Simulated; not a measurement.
# The first electron to leave Mn⁶⁺

Aim: remove one electron from each of the outer sub-shells of Mn⁶⁺ ([Ar] 3d(3/2: 1, 5/2: 0)) in turn, let the ion relax, and find the cheapest removal. The parent's configuration is the lowest that an earlier search found at this level.

Program: a radial shooting solver on a logarithmic mesh, Libxc functionals. Level of theory: Dirac Kohn-Sham, BLYP, spin-unpolarised, spherical densities, finite nucleus. These are calculated values, not measurements, unless marked.

5 further runs of the same task are left out: 5 set aside as unsound or not needed.

**What was measured.**

From NIST: ionisation energy of Mn⁶⁺ 119.203 ± 0.012 eV.

The runs below are set against these values where they give the same quantity.

### 1 What is computed

| Property | Result |
| --- | --- |
| element | manganese (Z = 25) |
| charge | +6 |
| electrons | 19 |
| configuration | [Ar] 3d(3/2: 1, 5/2: 0) |
| nuclear rms radius | 3.7057 fm |

In the logs a row gives level, spin channel, occupation and eigenvalue; Etot, Ekin, Encl (electron-nucleus), Eh (Hartree) and Exc are energies, all in hartree; err is the last residual, it the number of iterations.

A shell typed twice in an input gives the lower j, then the higher j.

### 2 The parent, Mn⁶⁺

The parent was computed earlier with the same settings: E = -1148.593375 hartree. Its outer levels (eV):

| level | occupation | energy (eV) |
| --- | --- | --- |
| 2s1/2 | 2 | -859.25 |
| 2p1/2 | 2 | -752.50 |
| 2p3/2 | 4 | -742.07 |
| 3s1/2 | 2 | -189.42 |
| 3p1/2 | 2 | -158.00 |
| 3p3/2 | 4 | -156.49 |
| 3d3/2 | 1 | -106.41 |
| 3d5/2 | 0 | -106.21 |

### 3 Remove 3d3/2: [Ar]

Input:

```text
Z 25
configuration [Ar]
relativity Dirac
functional b88,lyp
spin unpolarised
j_filling energy
nucleus finite rms 3.7057 fm
c 137.035999084
```

What it wrote:

```text
1s1/2   1   2.0000        -241.57009509
2s1/2   1   2.0000         -32.74667124
2p1/2   1   2.0000         -28.82303556
2p3/2   1   4.0000         -28.43970596
3s1/2   1   2.0000          -7.91969091
3p1/2   1   2.0000          -6.75601447
3p3/2   1   4.0000          -6.69734616
Etot -1144.2151599824206
Ekin 1159.3885917804241
Encl -2637.6240951770997
Eh 382.04648095319953
Exc -48.0261375389446
err 1.4504507644417404e-09
it 16
```

E − E(parent) = 119.14 eV.

### 4 Remove 3p3/2: [Ne] 3s2 3p(1/2: 2, 3/2: 3) 3d(3/2: 1, 5/2: 0)

Changes since step 3:

```diff
@@ -1,3 +1,3 @@
 Z 25
-configuration [Ar]
+configuration [Ne] 3s2 3p2 3p3 3d1 3d0
 relativity Dirac
```

What it wrote:

```text
1s1/2   1   2.0000        -241.70908809
2s1/2   1   2.0000         -32.74747962
2p1/2   1   2.0000         -28.83867305
2p3/2   1   4.0000         -28.45420374
3s1/2   1   2.0000          -7.91850073
3p1/2   1   2.0000          -6.75630197
3p3/2   1   3.0000          -6.69771407
3d3/2   1   1.0000          -4.85183078
3d5/2   1   0.0000          -4.84364785
Etot -1142.3721353325127
Ekin 1157.5374151430792
Encl -2633.6392300305506
Eh 381.6470869440933
Exc -47.917407389134546
err 1.6993236451644225e-09
it 15
```

E − E(parent) = 169.29 eV.

### 5 Remove 3p1/2: [Ne] 3s2 3p(1/2: 1, 3/2: 4) 3d(3/2: 1, 5/2: 0)

Changes since step 4:

```diff
@@ -1,3 +1,3 @@
 Z 25
-configuration [Ne] 3s2 3p2 3p3 3d1 3d0
+configuration [Ne] 3s2 3p1 3p4 3d1 3d0
 relativity Dirac
```

What it wrote:

```text
1s1/2   1   2.0000        -241.72011903
2s1/2   1   2.0000         -32.75452596
2p1/2   1   2.0000         -28.84591604
2p3/2   1   4.0000         -28.46141753
3s1/2   1   2.0000          -7.92166878
3p1/2   1   1.0000          -6.75942444
3p3/2   1   4.0000          -6.70080179
3d3/2   1   1.0000          -4.85499661
3d5/2   1   0.0000          -4.84680433
Etot -1142.3135300577449
Ekin 1157.3595288336342
Encl -2633.303205192415
Eh 381.54030676757645
Exc -47.910160466540546
err 1.732460847939571e-09
it 15
```

E − E(parent) = 170.88 eV.

### 6 Remove 3s1/2: [Ne] 3s1 3p6 3d(3/2: 1, 5/2: 0)

Changes since step 5:

```diff
@@ -1,3 +1,3 @@
 Z 25
-configuration [Ne] 3s2 3p1 3p4 3d1 3d0
+configuration [Ne] 3s1 3p6 3d1 3d0
 relativity Dirac
```

What it wrote:

```text
1s1/2   1   2.0000        -241.70913608
2s1/2   1   2.0000         -32.75893379
2p1/2   1   2.0000         -28.84595653
2p3/2   1   4.0000         -28.46171147
3s1/2   1   1.0000          -7.92845797
3p1/2   1   2.0000          -6.76592980
3p3/2   1   4.0000          -6.70726212
3d3/2   1   1.0000          -4.86291141
3d5/2   1   0.0000          -4.85470903
Etot -1141.1511442802116
Ekin 1156.1578792271307
Encl -2630.92818391166
Eh 381.4886402229763
Exc -47.86947981865843
err 1.5111566694890994e-09
it 15
```

E − E(parent) = 202.51 eV.

### 7 What came out

| case | final configuration | Δ-SCF (eV) | −ε of the level emptied (eV) |
| --- | --- | --- | --- |
| remove 3d3/2 | [Ar] | 119.14 | 106.41 |
| remove 3p3/2 | [Ne] 3s2 3p(1/2: 2, 3/2: 3) 3d(3/2: 1, 5/2: 0) | 169.29 | 156.49 |
| remove 3p1/2 | [Ne] 3s2 3p(1/2: 1, 3/2: 4) 3d(3/2: 1, 5/2: 0) | 170.88 | 158.00 |
| remove 3s1/2 | [Ne] 3s1 3p6 3d(3/2: 1, 5/2: 0) | 202.51 | 189.42 |

Removal from 3d3/2 costs least (119.14 eV), ahead of 3p3/2 (169.29 eV). 3d3/2 is also the highest occupied level of the parent. NIST lists 119.20 eV (measured), between the same two configurations. Spin polarisation and multiplet splitting are left out, so open shells lie too high by an amount that depends on their filling.

Run times: 5 timed runs behind this needed 0.05 to 0.07 s of wall time each (median 0.06 s), on one thread (processor not recorded).
